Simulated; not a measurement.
# Rf²⁺ in [Rn] 5f14 7s2: an all-electron calculation

What are the levels of the rutherfordium ion Rf2+, how large are its shells, and how does its energy divide?

Method: scalar-relativistic Kohn-Sham, PBE, spin-unpolarised, spherical densities, finite nucleus. Code: a radial shooting solver on a logarithmic mesh, Libxc functionals.

## 1. The atom as given

- element: rutherfordium (Z = 104)
- charge: +2
- electrons: 102
- configuration: [Rn] 5f14 7s2
- nuclear rms radius: 5.9532 fm

The outer shells:

Rf²⁺
```
[Rn] core
5f [↑↓][↑↓][↑↓][↑↓][↑↓][↑↓][↑↓]
7s [↑↓]
```

In the logs a row gives level, spin channel, occupation and eigenvalue; Etot, Ekin, Encl (electron-nucleus), Eh (Hartree) and Exc are energies, all in hartree; err is the last residual, it the number of iterations.

## 2. The calculation

Settings of this run:

```text
Z 104
configuration [Rn] 5f14 7s2 6d0 7p0
relativity scalar-relativistic
functional pbe,pbe
spin unpolarised
nucleus finite rms 5.9532 fm
c 137.035999084
```

On the command line:

```console
$ python run_ks.py task.json out
```

This one command runs every case of the session in turn.

The program printed:

```text
1s      1   2.0000       -5794.04905422
2s      1   2.0000       -1139.15508503
2p      1   6.0000        -897.81914307
3s      1   2.0000        -299.02611447
3p      1   6.0000        -233.80399164
3d      1  10.0000        -187.72211906
4s      1   2.0000         -81.98660483
4p      1   6.0000         -60.80060600
4d      1  10.0000         -43.23485575
4f      1  14.0000         -25.93773759
5s      1   2.0000         -19.93343196
5p      1   6.0000         -13.05654612
5d      1  10.0000          -6.92134194
5f      1  14.0000          -1.33462128
6s      1   2.0000          -3.52849002
6p      1   6.0000          -1.90745991
7s      1   2.0000          -0.74614480
6d      1   0.0000          -0.67030334
7p      1   0.0000          -0.46778734
Etot -38460.17960563904
Ekin 48102.08769571366
Encl -99931.74731230657
Eh 13961.506066677332
Exc -592.0260557234493
err 1.8468955735645895e-08
it 15
```

It took 0.18 s on 1 thread of Arm Neoverse V2, shared host; peak memory 0.24 GiB.

Residual by iteration: 2.6e+01, 1.3e+01, 1.9e+00, 7.6e-01, 1.5e-01, 3.7e-02, 1.1e-02, 2.2e-03, 3.4e-04, 1.1e-04, 2.6e-07, 8.9e-08, 5.5e-08, 1.9e-08, 1.9e-08.

## 3. Orbitals and density

Sizes of the orbitals, from the radial functions (bohr):

| level | occupation | energy (eV) | <r> | outermost maximum (interpolated) | 90 % within | nodes |
| --- | --- | --- | --- | --- | --- | --- |
| 1s | 2 | -157664 | 0.01124 | 0.00635 | 0.0211 | 0 |
| 2s | 2 | -30998 | 0.04712 | 0.0395 | 0.0742 | 1 |
| 2p | 6 | -24431 | 0.04576 | 0.0352 | 0.0752 | 0 |
| 3s | 2 | -8136.9 | 0.1222 | 0.113 | 0.180 | 2 |
| 3p | 6 | -6362.1 | 0.1295 | 0.119 | 0.194 | 1 |
| 3d | 10 | -5108.2 | 0.1187 | 0.0980 | 0.183 | 0 |
| 4s | 2 | -2231.0 | 0.2615 | 0.250 | 0.374 | 3 |
| 4p | 6 | -1654.5 | 0.2876 | 0.274 | 0.414 | 2 |
| 4d | 10 | -1176.5 | 0.2969 | 0.276 | 0.437 | 1 |
| 4f | 14 | -705.80 | 0.2850 | 0.235 | 0.436 | 0 |
| 5s | 2 | -542.42 | 0.5253 | 0.505 | 0.739 | 4 |
| 5p | 6 | -355.29 | 0.5998 | 0.570 | 0.851 | 3 |
| 5d | 10 | -188.34 | 0.6882 | 0.632 | 0.997 | 2 |
| 6s | 2 | -96.015 | 1.139 | 1.05 | 1.62 | 5 |
| 6p | 6 | -51.905 | 1.441 | 1.28 | 2.08 | 4 |
| 5f | 14 | -36.317 | 0.9357 | 0.741 | 1.47 | 1 |
| 7s | 2 | -20.304 | 2.829 | 2.54 | 4.04 | 6 |
| 6d | 0 | -18.240 | 2.232 | 1.81 | 3.38 | 3 |
| 7p | 0 | -12.729 | 3.749 | 3.37 | 5.35 | 5 |

Radial density 4πr²ρ:

| r (bohr) | 4πr²ρ (e/bohr) |
| --- | --- |
| 0.000664 | 27.10 |
| 0.00107 | 46.93 |
| 0.00175 | 77.13 |
| 0.00282 | 114.7 |
| 0.00456 | 148.2 |
| 0.00737 | 156.4 |
| 0.0119 | 138.2 |
| 0.0193 | 150.8 |
| 0.0314 | 208.8 |
| 0.0507 | 181.7 |
| 0.0819 | 192.3 |
| 0.132 | 173.1 |
| 0.214 | 152.9 |
| 0.349 | 92.14 |
| 0.563 | 59.62 |
| 0.910 | 32.49 |
| 1.47 | 10.81 |
| 2.38 | 2.047 |
| 3.87 | 0.3763 |

Electron localisation function: r (bohr), ELF and a bar.

```
 0.000482  1.00 ##############################
 0.000779  1.00 ##############################
  0.00126  1.00 ##############################
  0.00205  1.00 ##############################
  0.00331  1.00 ##############################
  0.00535  0.98 #############################
  0.00865  0.80 ########################
   0.0140  0.36 ###########
   0.0228  0.54 ################
   0.0368  0.74 ######################
   0.0595  0.36 ###########
   0.0962  0.67 ####################
    0.155  0.36 ###########
    0.251  0.70 #####################
    0.409  0.29 #########
    0.661  0.63 ###################
     1.07  0.48 ##############
     1.73  0.37 ###########
     2.79  0.31 #########
     4.55  0.95 ############################
```

Radial Coulomb (F) and exchange (G) integrals, eV:

| integral | shells | value |
| --- | --- | --- |
| F0 | 7s, 7s | 8.658 |
| F0 | 7s, 5f | 10.949 |
| G3 | 7s, 5f | 0.572 |
| F0 | 7s, 6p | 10.456 |
| G1 | 7s, 6p | 1.236 |
| F0 | 7s, 6s | 10.753 |
| G0 | 7s, 6s | 0.459 |
| F0 | 7s, 6d | 9.499 |
| G2 | 7s, 6d | 3.724 |
| F0 | 5f, 5f | 26.440 |

X-ray form factor f at sin θ/λ (1/Å): 0.05: 100.90, 0.15: 93.83, 0.25: 84.44, 0.4: 70.93, 0.6: 57.11, 1: 40.89, 1.5: 29.59.

## 4. What came out

| quantity | value |
| --- | --- |
| total energy | -38460.1796 hartree |
| exchange-correlation share of it | 1.54 % |
| −T/E | 1.2507 |
| highest occupied level | 7s, -20.304 eV |
| most extended occupied level | 7s, <r> = 2.83 bohr |
| radius at density 0.001 e/bohr³ | 4.25 bohr |
| maxima of the radial density | 5 |
| ionisation energy, NIST | 23.84 (theory) eV |

The radial density shows 5 maxima for 7 occupied principal shells; where shells overlap, one shows as a shoulder or not at all. Relativity lifts −T/E to 1.251. Minus the highest eigenvalue, 20.304 eV, is 85 % of the tabulated ionisation energy (23.84 eV); the potential of a semilocal functional falls off too fast, so its top eigenvalue is too shallow. 
